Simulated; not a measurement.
# Rb2Pd (Fm-3m): equation of state with a fit

Aim: an equation of state with a fit, for Rb2Pd (Fm-3m), run from a script.

All numbers are computed with an electronic-structure code through its Python package. Level of theory: DFT PBE, plane waves, PAW.

## Step 1: Starting point

Symmetry: Fm-3m, No. 225, cubic system. Conventional cell: a = 8.246 Å, b = 8.246 Å, c = 8.246 Å, α = 90.00°, β = 90.00°, γ = 90.00°. Around Rb (site symmetry -43m) lie 4 Pd at 3.57 Å. Pd (site symmetry m-3m) is surrounded by 8 Rb at 3.57 Å.

No structure file is read: the coordinates are typed or built in the script.

## Step 2: The script

eos_rb2pd.py

```python
'''Bulk modulus of Rb2Pd from an E(V) curve.'''

import warnings

import dft as az
import numpy as np

vectors0 = np.array([
    [0.0, 4.12322, 4.12322],
    [4.12322, 0.0, 4.12322],
    [4.12322, 4.12322, 0.0],
])
sites = [
    ('Rb', [0.25, 0.25, 0.25]),
    ('Rb', [0.75, 0.75, 0.75]),
    ('Pd', [0.0, 0.0, 0.0]),
]


def crystal_on(cell):
    crystal = az.Crystal(lattice=az.Lattice.of(cell))
    for symbol, position in sites:
        crystal = crystal.atom(symbol, position)
    return crystal

warnings.simplefilter('ignore', az.DeckWarning)

# scale the volume, keep shape and fractions
volumes, energies = [], []
for scale in np.linspace(0.95, 1.07, 5):
    cell = vectors0 * scale ** (1 / 3)
    job = (
        crystal_on(cell).calculation()
        .functional(az.Functional.PBE)
        .occupations(az.OccupationsMethod.FERMI_DIRAC, width=0.1)
        .basis(500)
        .kpoints(5, 5, 5)
    )
    r = job.run().report
    volumes.append(abs(np.linalg.det(cell)) / len(sites))
    energies.append(r['free_energy_ev'] / len(sites))
    print(f'V = {volumes[-1]:8.4f} A^3/atom  F = {energies[-1]:.5f} eV/atom')

# third-order Birch-Murnaghan: a cubic in V^(-2/3)
x = np.array(volumes) ** (-2 / 3)
poly = np.polynomial.Polynomial.fit(x, energies, 3).convert()
roots = poly.deriv().roots()
x0 = min((r.real for r in roots if abs(r.imag) < 1e-9 and poly.deriv(2)(r.real) > 0), key=lambda r: abs(r - x.mean()))
v0 = x0 ** -1.5
b0 = 4 / 9 * poly.deriv(2)(x0) * v0 ** (-7 / 3) * 160.21766
b1 = 4 + 2 / 3 * x0 * poly.deriv(3)(x0) / poly.deriv(2)(x0)
print(f'V0 = {v0:.4f} A^3/atom, B0 = {b0:.1f} GPa, dB/dP = {b1:.2f}')
```

## Step 3: The input behind the calls

The engine receives this input (first run):

```yaml
crystal:
  lattice:
    - [0.0, 4.053321411848644, 4.053321411848644]
    - [4.053321411848644, 0.0, 4.053321411848644]
    - [4.053321411848644, 4.053321411848644, 0.0]
  atoms:
    - { symbol: Rb, position: [0.25, 0.25, 0.25] }
    - { symbol: Rb, position: [0.75, 0.75, 0.75] }
    - { symbol: Pd, position: [0.0, 0.0, 0.0] }
basis:
  ecutwfc: 500.0
kpoints:
  mp_grid:
    grid: [5, 5, 5]
hamiltonian:
  xc: pbe
scf:
  occupations:
    method: fermi_dirac
    width: 0.1
```

## Step 4: Launch

Command:

```console
> python eos_rb2pd.py
```

The log of the run:

```text
V =  44.3958 A^3/atom  F = -4502.41459 eV/atom
V =  45.7978 A^3/atom  F = -4502.41696 eV/atom
V =  47.1997 A^3/atom  F = -4502.41672 eV/atom
V =  48.6017 A^3/atom  F = -4502.41426 eV/atom
V =  50.0037 A^3/atom  F = -4502.40990 eV/atom
V0 = 46.3531 A^3/atom, B0 = 9.2 GPa, dB/dP = 4.18
```

It took 4.9 s on 1 thread, shared host.

## Step 5: What changed from run to run

The engine's inputs for some of the other runs:

Run 2, against run 1:

```diff
@@ -3,3 +3,3 @@
-    - [0.0, 4.053321411848644, 4.053321411848644]
-    - [4.053321411848644, 0.0, 4.053321411848644]
-    - [4.053321411848644, 4.053321411848644, 0.0]
+    - [0.0, 4.095546548733168, 4.095546548733168]
+    - [4.095546548733168, 0.0, 4.095546548733168]
+    - [4.095546548733168, 4.095546548733168, 0.0]
```

Run 4, against run 1:

```diff
@@ -3,3 +3,3 @@
-    - [0.0, 4.053321411848644, 4.053321411848644]
-    - [4.053321411848644, 0.0, 4.053321411848644]
-    - [4.053321411848644, 4.053321411848644, 0.0]
+    - [0.0, 4.177479117019431, 4.177479117019431]
+    - [4.177479117019431, 0.0, 4.177479117019431]
+    - [4.177479117019431, 4.177479117019431, 0.0]
```

Run 5, against run 1:

```diff
@@ -3,3 +3,3 @@
-    - [0.0, 4.053321411848644, 4.053321411848644]
-    - [4.053321411848644, 0.0, 4.053321411848644]
-    - [4.053321411848644, 4.053321411848644, 0.0]
+    - [0.0, 4.217267027063145, 4.217267027063145]
+    - [4.217267027063145, 0.0, 4.217267027063145]
+    - [4.217267027063145, 4.217267027063145, 0.0]
```

Lines on the test bed's own set-up are left out of the output.

## Step 6: What each run gave

One row for each of the 5 runs:

| run | volume (Å³/atom) | energy from run 2 (meV/atom) | SCF cycles | CPU time (s) |
| --- | --- | --- | --- | --- |
| 1 | 44.396 | 2.37 | 7 | 0.85 |
| 2 | 45.798 | 0.00 | 7 | 0.8 |
| 3 | 47.200 | 0.23 | 7 | 0.82 |
| 4 | 48.602 | 2.70 | 7 | 0.84 |
| 5 | 50.004 | 7.06 | 7 | 0.84 |

Energies are free energies F = E - TS of the smeared occupations. 

## Step 7: What came out

| quantity | value |
| --- | --- |
| runs compared | 5 |
| range of energy | 7.06 meV/atom |
| lowest point, volume (Å³/atom) | 45.798 |
| equilibrium volume (fit) | 46.35 Å³/atom |
| bulk modulus (fit) | 9 GPa |

A third-order Birch-Murnaghan fit through the 5 points has its minimum at 46.35 Å³ an atom, 0.8 % below the typed cell, with a bulk modulus of 9 GPa and dB/dP = 4.2. From that minimum the energy rises by 2.6 meV an atom on the compressed side and 7.3 meV on the expanded side. The structure comes from a database of computed cells and needn't be a stable or known phase.
